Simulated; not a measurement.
# TiN+ (singlet): correlated methods under varied settings at distance Ti1–N2 = 1.366 Å

Aim: run TiN+ (singlet) at one geometry under a spread of methods and options, and see what each costs and gives.

Computed with an electronic-structure code, Gaussian basis. Level: the settings change from run to run.

52 further runs of the same task are left out: 26 for a known fault of the program, 1 for a mislabelled method, 19 that didn't finish, 6 set aside as unsound or not needed.

## (1) The system

The geometry derives from a PBE0/def2-TZVP stationary point (not a proven minimum). One bond is set to the value named and the two fragments are kept rigid.

2 atoms, charge 1, spin multiplicity 1.

Atoms are counted from 1 here; the program's logs count them from 0.

Bond lengths: Ti1–N2 1.366 Å.

## (2) MP2 on UHF/def2-SVP

in.yaml reads:

```yaml
crystal:
  periodic: [false, false, false]
  atoms:
    - {symbol: Ti, position_ang: [0.000000, 0.000000, 0.000000]}
    - {symbol: N, position_ang: [0.000000, 0.000000, 1.366000]}
basis:
  gaussian: {orbitals: def2-SVP}
total_charge: 1
magnetization: {spin_polarized: true, initial_magnetization: 0}
correlation: {method: mp2, electrons: all}
```

Launch:

```console
$ dft run in.yaml --threads 1 --pin off --events-out ev --progress --plain --max-ram 2393MiB
```

Output:

```text
Functional definition: HF
  name "HF"
  cite "Fock, Z. Phys. 61, 126 (1930) doi:10.1007/BF01340294"
  parent pbe
  exchange = exact_x
  correlation = 0
492 factors; integrals over basis functions are off by at most 9.8e-4 eV
mean field evaluation 1: about -24530.0969 eV, gradient 7.5e1 eV
mean field evaluation 2: about -24530.2848 eV, gradient 7.4e1 eV
mean field evaluation 4: about -24553.3529 eV, gradient 7.4e0 eV
mean field evaluation 8: about -24553.8372 eV, gradient 6.5e-1 eV
mean field evaluation 16: about -24547.8146 eV, gradient 2.4e1 eV
mean field evaluation 32: about -24551.9673 eV, gradient 1.6e-3 eV
mean field evaluation 64: about -24551.1021 eV, gradient 3.3e-2 eV
mean field evaluation 96: about -24543.4073 eV, gradient 2.4e1 eV
mean field evaluation 128: about -24546.5445 eV, gradient 2.1e0 eV
mean field -24553.84862646 eV, -902.3372938262 hartree, gradient 8.1e-6 eV, S^2 0.000000; 7 other end points of the search recorded, 0 dependent functions left out
reference -24553.84862646 eV, -902.3372938262 hartree; 14, 14 occupied and 31, 31 virtual orbitals, 492 factors
second order -12.34667963 eV of doubles, -0.00000000 eV of singles
Total energy: -24566.19530609 eV, -902.7910259337 hartree
```

Wall time 1.8 s (1 thread of Arm Neoverse V1, shared host).

From the report: ⟨S²⟩ of the determinant 0.000 (pure singlet: 0.00).

## (3) CISD/def2-SVPD

in.yaml reads:

```yaml
crystal:
  periodic: [false, false, false]
  atoms:
    - {symbol: Ti, position_ang: [0.000000, 0.000000, 0.000000]}
    - {symbol: N, position_ang: [0.000000, 0.000000, 1.366000]}
basis:
  gaussian: {orbitals: def2-SVPD}
total_charge: 1
correlation: {active_space: {ras: {orbitals: [4, 0, 40], electrons: 8, max_holes: 2, max_particles: 2}, fixed_orbitals: true}}
accuracy: high
```

The command is unchanged.

Output:

```text
Functional definition: HF
  name "HF"
  cite "Fock, Z. Phys. 61, 126 (1930) doi:10.1007/BF01340294"
  parent pbe
  exchange = exact_x
  correlation = 0
1102 factors; integrals over basis functions are off by at most 4.1e-9 eV
mean field evaluation 1: about -24530.2576 eV, gradient 1.1e2 eV
mean field evaluation 2: about -24530.2757 eV, gradient 1.1e2 eV
mean field evaluation 4: about -24553.4090 eV, gradient 1.1e1 eV
mean field evaluation 8: about -24553.8876 eV, gradient 4.1e-1 eV
mean field evaluation 16: about -24553.8937 eV, gradient 2.0e-8 eV
mean field evaluation 32: about -24530.2576 eV, gradient 1.1e2 eV
mean field -24553.89367998 eV, -902.3389495124 hartree, gradient 2.0e-8 eV, S^2 0.000000; 0 other end points of the search recorded, 0 dependent functions left out
reference -24553.89367998 eV, -902.3389495124 hartree; 14, 14 occupied and 40, 40 virtual orbitals, 1102 factors
state -24560.73563490 eV, -902.5903867180 hartree
Total energy: -24560.73563490 eV, -902.5903867180 hartree
```

Wall time 2 s (1 thread of Arm Neoverse V1, shared host).

From the report: 9,145 determinants.

## (4) CISD/def2-SVP

in.yaml reads:

```yaml
crystal:
  periodic: [false, false, false]
  atoms:
    - {symbol: Ti, position_ang: [0.000000, 0.000000, 0.000000]}
    - {symbol: N, position_ang: [0.000000, 0.000000, 1.366000]}
basis:
  gaussian: {orbitals: def2-SVP}
total_charge: 1
correlation: {active_space: {ras: {orbitals: [14, 0, 31], electrons: 28, max_holes: 2, max_particles: 2}, fixed_orbitals: true}}
```

Launched as before.

Output:

```text
Functional definition: HF
  name "HF"
  cite "Fock, Z. Phys. 61, 126 (1930) doi:10.1007/BF01340294"
  parent pbe
  exchange = exact_x
  correlation = 0
492 factors; integrals over basis functions are off by at most 9.8e-4 eV
mean field evaluation 1: about -24530.1455 eV, gradient 1.1e2 eV
mean field evaluation 2: about -24530.1516 eV, gradient 1.1e2 eV
mean field evaluation 4: about -24553.3992 eV, gradient 1.1e1 eV
mean field evaluation 8: about -24553.8454 eV, gradient 3.9e-1 eV
mean field evaluation 16: about -24545.7765 eV, gradient 1.5e0 eV
mean field evaluation 32: about -24553.3962 eV, gradient 1.1e1 eV
mean field -24553.84862646 eV, -902.3372938262 hartree, gradient 4.1e-6 eV, S^2 0.000000; 0 other end points of the search recorded, 0 dependent functions left out
reference -24553.84862646 eV, -902.3372938262 hartree; 14, 14 occupied and 31, 31 virtual orbitals, 492 factors
state -24564.57850820 eV, -902.7316097070 hartree
Total energy: -24564.57850820 eV, -902.7316097070 hartree
```

Wall time 8 s (1 thread of Arm Neoverse V1, shared host).

From the report: 71,793 determinants.

## (5) CCSDT on UHF/def2-SVP

in.yaml reads:

```yaml
crystal:
  periodic: [false, false, false]
  atoms:
    - {symbol: Ti, position_ang: [0.000000, 0.000000, 0.000000]}
    - {symbol: N, position_ang: [0.000000, 0.000000, 1.366000]}
basis:
  gaussian: {orbitals: def2-SVP, point_charges: [{charge: -0.50, position_ang: [3.657, -0.072, -0.395]}]}
total_charge: 1
magnetization: {spin_polarized: true, initial_magnetization: 0}
correlation: {method: ccsdt, electrons: outside_noble_gas}
```

The command is unchanged.

Output (excerpt; [...] marks lines left out):

```text
Functional definition: HF
  name "HF"
  cite "Fock, Z. Phys. 61, 126 (1930) doi:10.1007/BF01340294"
  parent pbe
[...]
861 factors; integrals over basis functions are off by at most 1.3e-7 eV
[...]
mean field -24555.94742675 eV, -902.4144233140 hartree, gradient 1.4e-6 eV, S^2 0.000000; 9 other end points of the search recorded, 0 dependent functions left out
determinant -24555.94742675 eV, -902.4144233140 hartree, with singles and doubles -24563.23336040 eV, -902.6821764372 hartree
determinant -24554.01814556 eV, -902.3435235382 hartree, with singles and doubles -24560.01681703 eV, -902.5639706484 hartree
determinant -24554.01364780 eV, -902.3433582485 hartree, with singles and doubles -24560.00768406 eV, -902.5636350181 hartree
determinant -24553.18758416 eV, -902.3130009695 hartree, with singles and doubles -24558.84207017 eV, -902.5207994976 hartree
determinant -24553.17529255 eV, -902.3125492613 hartree, with singles and doubles -24558.82462429 eV, -902.5201583733 hartree
determinant -24553.14751704 eV, -902.3115285299 hartree, with singles and doubles -24558.79648350 eV, -902.5191242186 hartree
determinant -24553.13822717 eV, -902.3111871336 hartree, with singles and doubles -24558.79927941 eV, -902.5192269661 hartree
10 core orbitals not correlated: weight in the atoms' cores, before any rotation towards them, 0.965 or more for the frozen orbitals, at most 0.025 for the correlated occupied ones
reference -24555.94742675 eV, -902.4144233140 hartree; 4, 4 occupied and 31, 31 virtual orbitals, 861 factors
second order -7.80348399 eV of doubles, -0.00000000 eV of singles
cycle   1  -6.65857639 eV  change     1.1e0 eV  update   1.6e-1
[...]
cycle  18  -7.69029430 eV  change    7.0e-7 eV  update   3.5e-7
Total energy: -24563.63772105 eV, -902.6970364168 hartree
```

It took 16 s on 1 thread of Arm Neoverse V1, shared host.

From the report: ⟨S²⟩ of the determinant 0.000 (pure singlet: 0.00); correlation -7.6903 eV; T1 0.033; largest double amplitude 0.08.

## (6) CCSD on UHF/def2-SVP

in.yaml reads:

```yaml
crystal:
  periodic: [false, false, false]
  atoms:
    - {symbol: Ti, position_ang: [0.000000, 0.000000, 0.000000]}
    - {symbol: N, position_ang: [0.000000, 0.000000, 1.366000]}
basis:
  gaussian: {orbitals: def2-SVP}
total_charge: 1
magnetization: {spin_polarized: true, initial_magnetization: 0}
correlation: {method: ccsd, electrons: valence, diis_vectors: 1}
output: {forces: true}
```

The command is unchanged.

Output (excerpt; [...] marks lines left out):

```text
Functional definition: HF
  name "HF"
  cite "Fock, Z. Phys. 61, 126 (1930) doi:10.1007/BF01340294"
  parent pbe
[...]
492 factors; integrals over basis functions are off by at most 9.8e-4 eV
[...]
mean field -24553.84862646 eV, -902.3372938262 hartree, gradient 8.1e-6 eV, S^2 0.000000; 8 other end points of the search recorded, 0 dependent functions left out
determinant -24553.84862646 eV, -902.3372938262 hartree, with singles and doubles -24565.48897234 eV, -902.7650686470 hartree
determinant -24551.96726359 eV, -902.2681550156 hartree, with singles and doubles -24562.37661684 eV, -902.6506916920 hartree
determinant -24551.10219455 eV, -902.2363643149 hartree, with singles and doubles -24561.02822559 eV, -902.6011392275 hartree
determinant -24551.09542999 eV, -902.2361157218 hartree, with singles and doubles -24561.02870437 eV, -902.6011568225 hartree
6 core orbitals not correlated: weight in the atoms' cores, before any rotation towards them, 1.000 or more for the frozen orbitals, at most 0.000 for the correlated occupied ones
reference -24553.84862646 eV, -902.3372938262 hartree; 8, 8 occupied and 31, 31 virtual orbitals, 492 factors
second order -12.08836920 eV of doubles, -0.00000000 eV of singles
cycle   1  -11.63830992 eV  change    2.0e-3 eV  update   9.1e-4
[...]
cycle  16  -11.63847517 eV  change   -2.5e-6 eV  update   6.8e-7
[...]
Total energy: -24565.48710163 eV, -902.7649998998 hartree
Atom 0 at     0.000000     0.000000     0.000000 Å, force    -0.000000    -0.000000   -14.020954 eV/Å
Atom 1 at     0.000000     0.000000     1.366000 Å, force     0.000000    -0.000000    14.020954 eV/Å
Dipole moment:     0.000000    -0.000000    -1.062921 e Å
```

Wall time 12 s (1 thread of Arm Neoverse V1, shared host).

From the report: ⟨S²⟩ of the determinant 0.000 (pure singlet: 0.00); correlation -11.6385 eV; T1 0.025; largest double amplitude 0.07.

## (7) CCSDT(Q)/def2-SVPD

in.yaml reads:

```yaml
crystal:
  periodic: [false, false, false]
  atoms:
    - {symbol: Ti, position_ang: [0.000000, 0.000000, 0.000000]}
    - {symbol: N, position_ang: [0.000000, 0.000000, 1.366000]}
basis:
  gaussian: {orbitals: def2-SVPD}
total_charge: 1
magnetization: {spin_polarized: false}
hamiltonian: {xc: {name: PBE}}
correlation: {method: ccsdt_q, electrons: outside_noble_gas}
scf: {lower_state_search: full}
```

The command is unchanged.

Output (excerpt; [...] marks lines left out):

```text
Functional definition: PBE
  name "PBE"
  cite "Perdew, Burke & Ernzerhof, Phys. Rev. Lett. 77, 3865 (1996) doi:10.1103/PhysRevLett.77.3865"
  parent pbe
[...]
971 factors; integrals over basis functions are off by at most 1.4e-7 eV
[...]
a density is far from that of the atoms, so the factors are made again for it
1029 factors; integrals over basis functions are off by at most 1.5e-7 eV
[...]
mean field -24583.13561898 eV, -903.4135709496 hartree, gradient 2.7e-6 eV, S^2 0.000000; 4 other end points of the search recorded, 0 dependent functions left out
10 core orbitals not correlated: weight in the atoms' cores, before any rotation towards them, 0.962 or more for the frozen orbitals, at most 0.028 for the correlated occupied ones
reference -24553.19319730 eV, -902.3132072486 hartree; 4, 4 occupied and 40, 40 virtual orbitals, 1029 factors
second order -9.11051460 eV of doubles, -0.50861562 eV of singles
cycle   1  -7.05877073 eV  change     2.5e0 eV  update   2.0e-1
[...]
cycle  16  -8.47565750 eV  change    7.0e-7 eV  update   3.4e-7
perturbative correction -0.08344373 eV, -0.0030665005 hartree
Total energy: -24561.75229852 eV, -902.6277484171 hartree
```

Run time: 15 s. Hardware: 1 thread of Arm Neoverse V1, shared host; peak memory 0.26 GiB.

From the report: correlation -8.5591 eV; T1 0.016; largest double amplitude 0.05. The orbitals are Kohn-Sham ones, so correlation energy and T1 don't compare with those on Hartree-Fock orbitals.

## (8) BCCD on UHF/def2-SVP

in.yaml reads:

```yaml
crystal:
  periodic: [false, false, false]
  atoms:
    - {symbol: Ti, position_ang: [0.000000, 0.000000, 0.000000]}
    - {symbol: N, position_ang: [0.000000, 0.000000, 1.366000]}
basis:
  gaussian: {orbitals: def2-SVP}
total_charge: 1
magnetization: {spin_polarized: true, initial_magnetization: 0}
correlation: {method: bccd, electrons: valence}
```

Launched as before.

Output (excerpt; [...] marks lines left out):

```text
Functional definition: HF
  name "HF"
  cite "Fock, Z. Phys. 61, 126 (1930) doi:10.1007/BF01340294"
  parent pbe
[...]
492 factors; integrals over basis functions are off by at most 9.8e-4 eV
[...]
mean field -24553.84862646 eV, -902.3372938262 hartree, gradient 8.1e-6 eV, S^2 0.000000; 8 other end points of the search recorded, 0 dependent functions left out
determinant -24553.84862646 eV, -902.3372938262 hartree, with singles and doubles -24565.48897234 eV, -902.7650686470 hartree
determinant -24551.96726359 eV, -902.2681550156 hartree, with singles and doubles -24562.37661684 eV, -902.6506916920 hartree
determinant -24551.10219455 eV, -902.2363643149 hartree, with singles and doubles -24561.02822559 eV, -902.6011392275 hartree
determinant -24551.09542999 eV, -902.2361157218 hartree, with singles and doubles -24561.02870437 eV, -902.6011568225 hartree
6 core orbitals not correlated: weight in the atoms' cores, before any rotation towards them, 1.000 or more for the frozen orbitals, at most 0.000 for the correlated occupied ones
reference -24553.84862646 eV, -902.3372938262 hartree; 8, 8 occupied and 31, 31 virtual orbitals, 492 factors
second order -12.08836920 eV of doubles, -0.00000000 eV of singles
cycle   1  -11.52272725 eV  change    1.2e-1 eV  update   2.4e-2
[...]
cycle   9  -11.56943482 eV  change    8.3e-6 eV  update   9.6e-6
Total energy: -24565.41806128 eV, -902.7624627138 hartree
```

Run time: 9 s. Hardware: 1 thread of Arm Neoverse V1, shared host.

From the report: ⟨S²⟩ of the determinant 0.000 (pure singlet: 0.00); correlation -11.5694 eV; largest double amplitude 0.07.

## (9) The runs in one table

```
                                        level         correlated  functions  energy (eV)   time
                          MP2 on UHF/def2-SVP                all         45  -24566.1953  1.8 s
                               CISD/def2-SVPD  outside noble gas         54  -24560.7356    2 s
                                CISD/def2-SVP                all         45  -24564.5785    8 s
CCSDT on UHF/def2-SVP (beside a point charge)  outside noble gas         45  -24563.6377   16 s
                         CCSD on UHF/def2-SVP            valence         45  -24565.4871   12 s
         CCSDT(Q)/def2-SVPD (on PBE orbitals)  outside noble gas         54  -24561.7523   15 s
                         BCCD on UHF/def2-SVP            valence         45  -24565.4181    9 s
```

## (10) Results

| quantity | value |
| --- | --- |
| runs | 7 |
| quickest | MP2 on UHF/def2-SVP, 1.8 s |
| slowest | CCSDT on UHF/def2-SVP (beside a point charge), 16 s |

Total energies in different bases, with other cores or another treatment of relativity can't be set against each other. CCSDT on UHF/def2-SVP (beside a point charge) took 9 times as long as MP2 on UHF/def2-SVP; the jobs differ in more than the method.
